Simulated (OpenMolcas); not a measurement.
# Re⁶⁺ among point charges: CASSCF and CASPT2 levels and susceptibility

Aim: the splitting of the states of Re⁶⁺ in the field of 6 point charges, its lowest levels with spin-orbit coupling and its magnetic susceptibility.

The numbers are computed with OpenMolcas 26.06 (state-averaged CASSCF and CASPT2, spin-orbit coupling by RASSI with atomic mean-field integrals), except any that are marked as measured or tabulated.

## (1) Starting point

```
Species                           : Re⁶⁺ (rhenium, Z = 75, 69 electrons)
Basis                             : ANO-RCC-VDZP [7s6p4d2f1g], 68 functions
Scalar Hamiltonian                : DKH2, point nucleus
Inactive shells                   : 1s 2s 2p 3s 3p 3d 4s 4p 4d 4f 5s 5p
Active space                      : 1 electron in 5 orbitals (5d)
Some configurations of this space : 5d
Orbitals                          : optimised for each spin and parity, averaged over all roots
```

Outer shells as boxes (Hund's rule):

5d
```
5d [↑ ][  ][  ][  ][  ]
```

The ion sits among 6 point charges of -1.36 e arranged as an octahedron (Oh), 2.16 Å from the ion.

Each step is its own input file, run in one work folder so that later steps find the files of earlier ones. Labels, J, g values, rates, χT and fits are worked out afterwards by a script from the matrices that RASSI stores. The input lists half of the charges; inversion (Group=XYZ) makes the rest.

## (2) One- and two-electron integrals

a.inp

```
&GATEWAY
Coord
1

Re 0.0 0.0 0.0
Basis=ANO-RCC-VDZP
Group=XYZ
NoMove
AngMom=0.0 0.0 0.0
AMFI
XField
3 Angstrom 0
2.160000 0.000000 0.000000 -1.360000
0.000000 2.160000 0.000000 -1.360000
0.000000 0.000000 2.160000 -1.360000
&SEWARD
```

Run with:

```sh
OMP_NUM_THREADS=1 MOLCAS_MEM=1689 MOLCAS_PROJECT=a pymolcas a.inp > a.log
```

Standard output:

```text
Basis set label: RE.ANO-RCC...7S6P4D2F1G.

      Electronic valence basis set:
      ------------------
      Associated Effective Charge  75.000000 au
      Associated Actual Charge     75.000000 au
      Nuclear Model: Point charge

      Shell  nPrim  nBasis  Cartesian Spherical Contaminant
         s      24       7        X
         p      21       6        X
         d      15       4                 X
         f      11       2                 X
         g       4       1                 X
                  Relativistic Douglas-Kroll-Hess integrals:
                    - DKH order of Hamiltonian: 2
                    - DKH order of Properties : 0
                  Atomic mean-field integrals
```

## (3) Reference wave functions, doublets of even parity, 5 roots

a.inp

```
&RASSCF
FileOrb=start.orb
Symmetry=1
Spin=2
nActEl=1 0 0
Inactive=15 19
Ras2=5 0
CIRoot=5 5 1
SDav=5
CIMx=300
Iter=120 100
PrWF=0.3
OrbListing=Nothing
MaxOrb=0
>>> COPY $Project.JobIph JOB001
```

start.orb holds the contracted functions of the basis, ordered by shell, or the orbitals of the step before.

Standard output, cut to the lines that bear on the results:

```text
[...]
      Number of active orbitals                  5
[...]
      Spin quantum number                      0.5
[...]
      Active orbitals                            5   0
[...]
      Number of CSFs                             5
      Number of root(s) required                 5
[...]
      Convergence after  8 iterations
[...]
      Natural orbitals and occupation numbers for root  1
      sym 1:   1.000000   0.000000  -0.000000   0.000000   0.000000
      Natural orbitals and occupation numbers for root  2
      sym 1:   0.000000   0.000000  -0.000000   1.000000  -0.000000
      Natural orbitals and occupation numbers for root  3
      sym 1:   0.000000   1.000000   0.000000   0.000000   0.000000
::    RASSCF root number  1 Total energy: -16680.95942589
::    RASSCF root number  2 Total energy: -16680.95942589
::    RASSCF root number  3 Total energy: -16680.95942589
::    RASSCF root number  4 Total energy: -16680.93894918
::    RASSCF root number  5 Total energy: -16680.93894918
```

## (4) State interaction with spin-orbit coupling

a.inp

```
&RASSI
NrOfJobIphs=1 5
1 2 3 4 5
IphNames
JOB001
EJob
SpinOrbit
DIPRint=1.0
SOCoupling=1000.0
Subsets=2
Property=9
'ANGMOM' 1 'ANGMOM' 2 'ANGMOM' 3 'MLTPL  1' 1 'MLTPL  1' 2 'MLTPL  1' 3
'AMFI' 1 'AMFI' 2 'AMFI' 3
SOProperty=3
'ANGMOM' 1 'ANGMOM' 2 'ANGMOM' 3
```

Standard output, cut to the lines that bear on the results:

```text
SPIN-FREE ENERGIES:
  (Shifted by EMIN (a.u.) =     -16680.9594258944)
 SF State       Relative EMIN(au)   Rel lowest level(eV)    D:o, cm**(-1)      L_eff
     1             0.0000000000        0.0000000000              0.0000         2.0
     2             0.0000000000        0.0000000000              0.0000         2.0
     3             0.0000000000        0.0000000000              0.0000         2.0
     4             0.0204767134        0.5571997578           4494.1191         2.0
     5             0.0204767134        0.5571997578           4494.1191         2.0
     Dipole printing threshold changed to   1.00000000E+00
Eigenvalues of complex Hamiltonian:
   -----------------------------------
  (Shifted by EMIN (a.u.) =     -16680.9594258944)
 SO State       Relative EMIN(au)   Rel lowest level(eV)    D:o, cm**(-1)     J-value
     1            -0.0270787615        0.0000000000              0.0000         1.3
     2            -0.0270787615        0.0000000000              0.0000         1.0
     3            -0.0270787615        0.0000000000              0.0000         1.2
     4            -0.0270787615        0.0000000000              0.0000         1.1
     5             0.0221603483        1.3398644355          10806.7355         2.0
     6             0.0221603483        1.3398644355          10806.7355         2.0
     7             0.0364753007        1.7293941337          13948.5044         2.0
     8             0.0364753007        1.7293941337          13948.5044         2.0
     9             0.0364753007        1.7293941337          13948.5044         1.9
    10             0.0364753007        1.7293941337          13948.5044         1.9
Weights of the five most important spin-orbit-free states for each spin-orbit state.
[...]
```

These steps took 1.1 s in all on 1 thread of Intel Xeon 6975P-C (Granite Rapids), shared host.

Spin-free states, with their symmetry labels:

| state | degeneracy | E (cm-1) | free-ion L (%) |
| --- | --- | --- | --- |
| 2T2 | 3 | 0 | D (100) |
| 2E | 2 | 4494 | D (100) |

With spin-orbit coupling:

```json
{"E (cm-1)": "0.0", "Degeneracy": "4", "Label": "Γ8", "2S+1": "2", "g": ""}
{"E (cm-1)": "10807", "Degeneracy": "2", "Label": "Γ7", "2S+1": "2", "g": "2.00 2.00 2.00"}
{"E (cm-1)": "13949", "Degeneracy": "4", "Label": "Γ8", "2S+1": "2", "g": ""}
```

Principal g values are given for doublets only; a zero marks a field direction without first-order Zeeman splitting.

Powder χT (cm³ K/mol): 0.27 at 2 K, 0.27 at 5 K, 0.27 at 10 K, 0.27 at 20 K, 0.27 at 50 K, 0.27 at 100 K, 0.27 at 150 K, 0.27 at 200 K, 0.27 at 250 K, 0.27 at 300 K.

A ligand-field fit to the states below 45000 cm-1 gives 10Dq = 4494 cm-1, the gap between the two states.

Orbitals of the lowest block (energies include the constant potential of the surroundings):

| shell | space | energy (hartree) | mean occupation | ⟨r²⟩ (bohr²) |
| --- | --- | --- | --- | --- |
| 1s | inactive | -2643.7838 | 2.000 | 0.000416 |
| 2s | inactive | -464.6956 | 2.000 | 0.00679 |
| 2p | inactive | -407.3438 | 6.000 | 0.00563 |
| 3s | inactive | -110.5939 | 2.000 | 0.0443 |
| 3p | inactive | -93.2677 | 6.000 | 0.0450 |
| 3d | inactive | -72.7628 | 10.000 | 0.0377 |
| 4s | inactive | -25.0046 | 2.000 | 0.220 |
| 4p | inactive | -19.1879 | 6.000 | 0.248 |
| 4d | inactive | -11.5748 | 10.000 | 0.290 |
| 4f | inactive | -3.1026 | 14.000 | 0.397 |
| 5s | inactive | -4.5054 | 2.000 | 1.20 |
| 5p | inactive | -2.8402 | 6.000 | 1.53 |
| 5d | RAS2 |  | 1.000 | 2.53 |

## (5) CASPT2: IPEA 0.25, imaginary shift 0.1 (closed shells correlated: 5s 5p)

a.inp

```
>>> COPY JOB001 $Project.JobIph
&CASPT2
Multistate=5 1 2 3 4 5
NoMult
Frozen=14 16
IPEA=0.25
Imaginary=0.1
MaxIter=60
WThr=0.0 0.3 0.05
PrWF=0.5
NoMix
```

Run with:

```sh
OMP_NUM_THREADS=1 MOLCAS_MEM=1689 MOLCAS_PROJECT=a pymolcas a.inp > a.log
```

Standard output:

```text
Orbital specifications:
      -----------------------

      Symmetry species                           1   2
                                                ag  au
      Frozen orbitals                           14  16
      Inactive orbitals                          1   3
      Active orbitals                            5   0
      Secondary orbitals                        16  13
      Deleted orbitals                           0   0
      Number of basis functions                 36  32
Type of calculation                        SS-CASPT2
      Fock operator                              state-specific
      IPEA shift                                 0.25
      Real shift                                 0.00
      Imaginary shift                            0.10
      The input orbitals will be transformed to quasi-canonical
Reference energy:      -16680.9594258944
      E2 (Non-variational):      -0.1477976842
      Shift correction:          -0.0000436808
      E2 (Variational):          -0.1478413651
      Total energy:          -16681.1072672595
      Residual norm:              0.0000000520
      Reference weight:           0.97630
      Contributions to the CASPT2 correlation energy
      Active & Virtual Only:         -0.0000000000
      One Inactive Excited:          -0.0298905556
      Two Inactive Excited:          -0.1179071286
Reference energy:      -16680.9594258944
      E2 (Non-variational):      -0.1476155146
      Shift correction:          -0.0000434747
      E2 (Variational):          -0.1476589893
      Total energy:          -16681.1070848837
      Residual norm:              0.0000000517
      Reference weight:           0.97636
      Contributions to the CASPT2 correlation energy
      Active & Virtual Only:         -0.0000000000
      One Inactive Excited:          -0.0297081672
      Two Inactive Excited:          -0.1179073474
::    CASPT2 Root  1     Total energy: -16681.10726726
::    CASPT2 Root  2     Total energy: -16681.10708488
::    CASPT2 Root  3     Total energy: -16681.10706058
::    CASPT2 Root  4     Total energy: -16681.08623696
::    CASPT2 Root  5     Total energy: -16681.08620256
```

This run took 0.46 s in all on 1 thread of Intel Xeon 6975P-C (Granite Rapids), shared host.

SS-CASPT2: lowest energy less the reference's lowest, -0.1477 hartree; reference weights 0.976.

Spin-free states, with their symmetry labels:

| state | degeneracy | E (cm-1) | free-ion L (%) |
| --- | --- | --- | --- |
| 2T2 | 3 | 0 | D (100) |
| 2E | 2 | 4591 | D (100) |

With spin-orbit coupling:

| E (cm-1) | Degeneracy | Label | 2S+1 | g |
| --- | --- | --- | --- | --- |
| 0 | 4 | Γ8 | 2 |  |
| 10780 | 2 | Γ7 | 2 | 2.00 2.00 2.00 |
| 14000 | 4 | Γ8 | 2 |  |

Powder χT (cm³ K/mol): 0.27 at 2 K, 0.27 at 5 K, 0.27 at 10 K, 0.27 at 20 K, 0.27 at 50 K, 0.27 at 100 K, 0.27 at 150 K, 0.27 at 200 K, 0.27 at 250 K, 0.27 at 300 K.

A ligand-field fit to the states below 45000 cm-1 gives 10Dq = 4591 cm-1, the gap between the two states.

## (6) The methods side by side

A. CASSCF
B. SS-CASPT2, IPEA 0.25, imaginary shift 0.1 (closed shells correlated: 5s 5p)

| method | ground state | first state of that spin (cm-1) | first gap with spin-orbit (cm-1) | χT at 300 K |
| --- | --- | --- | --- | --- |
| A | 2T2 | 2E 4494 | 10806.7 | 0.27 |
| B | 2T2 | 2E 4591 | 10782.5 | 0.27 |

## (7) Summary of results

```
                                            quantity                                                                        value
                                              method  SS-CASPT2, IPEA 0.25, imaginary shift 0.1 (closed shells correlated: 5s 5p)
                              spin-free ground state                                              2T2, 3-fold in its orbital part
first state of the same spin within the active space                                                              2E at 4590 cm⁻¹
                                        lowest level                                                                    4-fold Γ8
                                          next level                                                                 10782.5 cm⁻¹
                                         χT at 300 K                                                               0.27 cm³ K/mol
                           effective moment at 300 K                                                                      1.47 μB
```

Cost by method:

| method | time of its own steps | time with the reference |
| --- | --- | --- |
| A. CASSCF | 1.1 s | 1.1 s |
| B. SS-CASPT2, IPEA 0.25, imaginary shift 0.1, +5s 5p | 0.46 s | 1.6 s |

Times are of one thread on a shared host.

The spin-free ground state (2T2) comes to 100 % from free-ion D terms and keeps the highest spin of the shell. χT at 300 K is 0.27, against 0.38 cm³ K/mol for the spin alone, so orbital moment lowers it. A ligand-field fit to the states below 45000 cm-1 gives 10Dq = 4591 cm-1, the gap between the two states. CASPT2 does not keep the components of a term degenerate, and the means are used. The field of point charges can differ much from that of real complexes. Point charges carry no covalency, so the field is a model and not that of real ligands.
